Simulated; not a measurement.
# YSi2: a listed cell, distorted in several ways, part 2 of 2

How do energy, forces, pressure and gap of YSi2 change under moves of single atoms, further strains and shifts, swapped elements? Each case is one self-consistent run.

DFT PBE, scalar-relativistic, plane waves, PAW. The steps go on from the part before.

## 6. A change within the space group

What differs from the listed cell: strain xx, yy, zz, yz, xz, xy = +0.1, +0.1, +6.1, +0.0, +0.0, +0.0 %.

File input.yaml:

```yaml
crystal:
  lattice:
    - [3.8323374714, 0.0, 0.0]
    - [-1.9161687357, 3.3189016061, 0.0]
    - [0.0, 0.0, 4.3909254]
  atoms:
    - { symbol: "Y", position: [0.0, 0.0, 0.0] }
    - { symbol: Si, position: [0.3333333333, 0.6666666667, 0.5] }
    - { symbol: Si, position: [0.6666666667, 0.3333333333, 0.5] }
basis:
  ecutwfc: 420
kpoints:
  mp_grid: { grid: [12, 12, 8] }
hamiltonian:
  xc: pbe
scf:
  occupations: { method: gaussian, width: 0.1 }
output:
  forces: true
  stress: true
  eigenvalues: true
```

Started as:

```
$ dft run input.yaml --threads 1 --pin off --max-ram 1331MiB --backend cpu --events-out ev --progress --plain --runs-dir out
```

What it wrote (excerpt; [...] marks lines left out):

```text
Warning: RAYON_NUM_THREADS=1 ignored (pool sized by the plan → 1); use --threads N
[...]
Pseudopotentials: kind: paw
Pseudopotential: Y, paw, valence charge 11, recommended cutoff 420 eV (normal), Y.paw
Pseudopotential: Si, paw, valence charge 4, recommended cutoff 420 eV (normal), Si.paw
Functional definition: PBE
[...]
Crystal: 3 atoms, lattice volume = 55.849 Å³
Basis set: ecut = 420 eV, 1107 PW (Γ), exchange–correlation on 54×54×60 points (8 copies of the dense FFT grid, shifted against one another)
Bands: 14, of which v1, the nominal top of the filled ones, is band 10 counted from 1 (9 counted from 0)
Symmetry: 24 space group operations
Space group: P6/mmm (ITA 191), of the structure as read, at distance tolerance 3.8e-5 Å
k-points: 95 of 1152
[...]
SCF iter   1: F=—  HF=-5121.479784 eV  |F-HF|=—  |Δ(HF+E_count)|=         —  Δρ=1.77e-3  dr2=1.91e-3  ethr=1.77e-3  ⟨swp⟩=5.1  Hψ=7640  notcnv=0
[...]
SCF iter   7: F=-5121.479207 eV  HF=-5121.479207 eV  |F-HF|=2.53e-8  |Δ(HF+E_count)|=   1.19e-7  Δρ=4.12e-6  dr2=3.34e-8  ethr=5.26e-10  ⟨swp⟩=3.6  Hψ=4849  notcnv=0
[...]
SCF converged after 7 iterations
Free energy (F): -5121.479207 eV
[...]
E sigma→0 (E₀):  -5121.474788 eV
Entropy (-TS):   -0.008838 eV (-2.946 meV/atom)
Fermi energy:    11.493838 eV
[...]
--- Forces (eV/Å), atoms counted from 1 ---
  atom   1  Y      0.00000000     0.00000000     0.00000000
  atom   2  Si     0.00000000     0.00000000     0.00000000
  atom   3  Si     0.00000000    -0.00000000     0.00000000
[...]
--- Stress (GPa, compression-positive) ---
       14.058940      -0.000000       0.000000
        0.000000      14.058940       0.000000
        0.000000       0.000000      -7.609909
  P = ⅓ Tr σ = 6.8360 GPa (68.360 kbar)
--- Band table (eV; the first three rows and the last of 95) ---
  k-point 0: bands = ["-31.4097", "-11.4906", "-11.3212", "-11.3212", "-1.4008", "7.8263", "8.3265", "8.3265", "9.3302", "11.7972", "12.7208", "12.7208", "13.8990", "13.8990"]
[...]
```

It took 4.7 s on 1 thread of an Arm CPU, shared host; peak memory 0.35 GiB.

## 7. Substitution of an element, cell strained: Y → Sc, first probe

Against the listed cell: Sc takes all sites of Y, and lengths are scaled by 0.971 as a first guess of the size; strain xx, yy, zz, yz, xz, xy = +3.3, +3.3, +3.3, +0.0, +0.0, +0.0 %.

File input.yaml:

```yaml
crystal:
  lattice:
    - [3.83929729, 0.0, 0.0]
    - [-1.919648645, 3.3249289858, 0.0]
    - [0.0, 0.0, 4.1500485437]
  atoms:
    - { symbol: Sc, position: [0.0, 0.0, 0.0] }
    - { symbol: Si, position: [0.3333333333, 0.6666666667, 0.5] }
    - { symbol: Si, position: [0.6666666667, 0.3333333333, 0.5] }
basis:
  ecutwfc: 420
kpoints:
  mp_grid: { grid: [6, 6, 4] }
hamiltonian:
  xc: pbe
scf:
  occupations: { method: gaussian, width: 0.1 }
output:
  forces: true
  stress: true
  eigenvalues: true
```

Started as:

```
$ dft run input.yaml --threads 1 --pin off --max-ram 1331MiB --backend cpu --events-out ev --progress --plain --runs-dir out
```

What it wrote (excerpt; [...] marks lines left out):

```text
[...]
SCF converged after 6 iterations
Free energy (F): -3408.208349 eV
[...]
E sigma→0 (E₀):  -3408.203799 eV
Entropy (-TS):   -0.009099 eV (-3.033 meV/atom)
Fermi energy:    10.681045 eV
[...]
--- Forces (eV/Å), atoms counted from 1 ---
  atom   1  Sc    -0.00000000    -0.00000000     0.00000000
  atom   2  Si     0.00000000     0.00000000     0.00000000
  atom   3  Si     0.00000000    -0.00000000     0.00000000
[...]
--- Stress (GPa, compression-positive) ---
        8.464386      -0.000000       0.000000
        0.000000       8.464386       0.000000
        0.000000       0.000000     -11.287873
  P = ⅓ Tr σ = 1.8803 GPa (18.803 kbar)
--- Band table (eV; the first three rows and the last of 21) ---
  k-point 0: bands = ["-39.6237", "-18.2615", "-18.2286", "-18.2286", "-2.4458", "6.9431", "7.3368", "7.3368", "8.7574", "10.8284", "11.5731", "11.5731", "11.8607", "11.8607"]
[...]
```

Wall time 1.4 s (1 thread of an Arm CPU, shared host); peak memory 0.29 GiB.

## 8. One element swapped, cell strained: Y → Sc

input.yaml: that of step 7 with these lines changed.

```diff
@@ -12,3 +12,3 @@
 kpoints:
-  mp_grid: { grid: [6, 6, 4] }
+  mp_grid: { grid: [12, 12, 10] }
 hamiltonian:
```

Started as:

```
$ dft run input.yaml --threads 1 --pin off --max-ram 1331MiB --backend cpu --events-out ev --progress --plain --runs-dir out
```

What it wrote (excerpt; [...] marks lines left out):

```text
Warning: RAYON_NUM_THREADS=1 ignored (pool sized by the plan → 1); use --threads N
[...]
[... 1 set-up line as earlier in the session ...]
Pseudopotential: Sc, paw, valence charge 11, recommended cutoff 420 eV (normal), Sc.paw
[... 2 set-up lines as earlier in the session ...]
[...]
Crystal: 3 atoms, lattice volume = 52.977 Å³
Basis set: ecut = 420 eV, 1045 PW (Γ), exchange–correlation on 54×54×60 points (8 copies of the dense FFT grid, shifted against one another)
Bands: 14, of which v1, the nominal top of the filled ones, is band 10 counted from 1 (9 counted from 0)
[... 2 set-up lines as earlier in the session ...]
k-points: 114 of 1440
[...]
SCF iter   1: F=—  HF=-3408.179332 eV  |F-HF|=—  |Δ(HF+E_count)|=         —  Δρ=2.14e-3  dr2=3.48e-3  ethr=1.77e-3  ⟨swp⟩=5.1  Hψ=8914  notcnv=0
[...]
SCF iter   7: F=-3408.178652 eV  HF=-3408.178652 eV  |F-HF|=5.52e-9  |Δ(HF+E_count)|=   1.96e-8  Δρ=2.17e-6  dr2=6.58e-9  ethr=5.26e-10  ⟨swp⟩=3.8  Hψ=4483  notcnv=0
[...]
SCF converged after 7 iterations
Free energy (F): -3408.178652 eV
[...]
E sigma→0 (E₀):  -3408.173783 eV
Entropy (-TS):   -0.009737 eV (-3.246 meV/atom)
Fermi energy:    10.462387 eV
[...]
--- Forces (eV/Å), atoms counted from 1 ---
  atom   1  Sc     0.00000000    -0.00000000     0.00000000
  atom   2  Si     0.00000000     0.00000000     0.00000000
  atom   3  Si     0.00000000    -0.00000000     0.00000000
[...]
--- Stress (GPa, compression-positive) ---
        8.920158       0.000000       0.000000
        0.000000       8.920158       0.000000
        0.000000       0.000000     -11.532848
  P = ⅓ Tr σ = 2.1025 GPa (21.025 kbar)
--- Band table (eV; the first three rows and the last of 114) ---
  k-point 0: bands = ["-39.6353", "-18.2620", "-18.2461", "-18.2461", "-2.4268", "6.9527", "7.3535", "7.3535", "8.7502", "10.8419", "11.5943", "11.5943", "11.8538", "11.8538"]
[...]
```

Run time: 6.2 s. Hardware: 1 thread of an Arm CPU, shared host; peak memory 0.36 GiB.

## 9. A single atom displaced

The change: atom 3 (Si) moved by 0.22 Å.

File input.yaml:

```yaml
crystal:
  lattice:
    - [3.8300011707, 0.0, 0.0]
    - [-1.9150005853, 3.3168783103, 0.0]
    - [0.0, 0.0, 4.14]
  atoms:
    - { symbol: "Y", position: [0.0, 0.0, 0.0] }
    - { symbol: Si, position: [0.3333333333, 0.6666666667, 0.5] }
    - { symbol: Si, position: [0.6594679377, 0.3322570201, 0.4460096618] }
basis:
  ecutwfc: 420
kpoints:
  mp_grid: { grid: [12, 12, 10] }
hamiltonian:
  xc: pbe
scf:
  occupations: { method: gaussian, width: 0.1 }
output:
  forces: true
  stress: true
  eigenvalues: true
```

Started as:

```
$ dft run input.yaml --threads 1 --pin off --max-ram 1331MiB --backend cpu --events-out ev --progress --plain --runs-dir out
```

What it wrote (excerpt; [...] marks lines left out):

```text
Warning: RAYON_NUM_THREADS=1 ignored (pool sized by the plan → 1); use --threads N
[...]
[... 4 set-up lines as earlier in the session ...]
[...]
Crystal: 3 atoms, lattice volume = 52.593 Å³
Basis set: ecut = 420 eV, 1033 PW (Γ), exchange–correlation on 54×54×60 points (8 copies of the dense FFT grid, shifted against one another)
Bands: 14, of which v1, the nominal top of the filled ones, is band 10 counted from 1 (9 counted from 0)
[... 2 set-up lines as earlier in the session ...]
k-points: 724 of 1440 (time reversal used)
[...]
SCF iter   1: F=—  HF=-5121.484663 eV  |F-HF|=—  |Δ(HF+E_count)|=         —  Δρ=1.88e-3  dr2=2.34e-3  ethr=1.77e-3  ⟨swp⟩=5.1  Hψ=59690  notcnv=0
[...]
SCF iter   7: F=-5121.483813 eV  HF=-5121.483813 eV  |F-HF|=6.94e-8  |Δ(HF+E_count)|=   7.56e-8  Δρ=7.31e-6  dr2=8.48e-8  ethr=5.26e-10  ⟨swp⟩=3.4  Hψ=36598  notcnv=0
[...]
SCF converged after 7 iterations
Free energy (F): -5121.483813 eV
[...]
E sigma→0 (E₀):  -5121.479711 eV
Entropy (-TS):   -0.008204 eV (-2.735 meV/atom)
Fermi energy:    12.224472 eV
[...]
--- Forces (eV/Å), atoms counted from 1 ---
  atom   1  Y     -0.06863350    -0.01157853    -1.14981639
  atom   2  Si    -0.36901246    -0.03868975     0.65054336
  atom   3  Si     0.43764663     0.05026837     0.49933290
[...]
--- Stress (GPa, compression-positive) ---
       18.000904      -1.228457       0.032641
       -1.228457      18.272712       0.019895
        0.032641       0.019895       2.958438
  P = ⅓ Tr σ = 13.0774 GPa (130.774 kbar)
--- Band table (eV; the first three rows and the last of 724) ---
  k-point 0: bands = ["-30.3424", "-10.4662", "-10.3043", "-10.3010", "-0.7512", "8.7525", "8.8873", "8.9018", "10.1835", "12.3283", "13.2235", "13.3930", "14.8159", "14.8744"]
[...]
```

Wall time 63 s (1 thread of an Arm CPU, shared host); peak memory 0.82 GiB.

Sizes of the forces (eV/Å): Y1 1.15, Si2 0.75, Si3 0.67.

## 10. All points side by side

This closing draws on all 2 parts.

| step | case | energy (meV/atom) | pressure (GPa) | largest force (eV/Å) | gap on the mesh (eV) |
| --- | --- | --- | --- | --- | --- |
| 2 | one atom moved | +0.0 | 14.1 | 2.94 | 0.00 |
| 3 | a distortion of lower symmetry | +8.4* | 0.6 | 1.58 | 0.00 |
| 5 | one element swapped, cell strained: Si → C | n/a | -17.1 | 0.00 | 0.00 |
| 6 | a change within the space group | -44.3* | 6.8 | 0.00 | 0.00 |
| 8 | one element swapped, cell strained: Y → Sc | n/a | 2.1 | 0.00 | 0.00 |
| 9 | a single atom displaced | -46.0 | 13.1 | 1.15 | 0.00 |

Energies are counted from step 2, with the smearing taken to zero; a star marks another k mesh, which can shift energies by itself, so starred rows don't rank against the others. Other atoms or functionals have another zero of energy (n/a). A gap of 0.00 means none on the mesh at this level.

**Reading.** Among the distorted cells of the listed formula and level the largest force, 2.94 eV/Å, acts on Si2 in step 2. The distorted cells of the listed formula and level show no gap on the mesh.
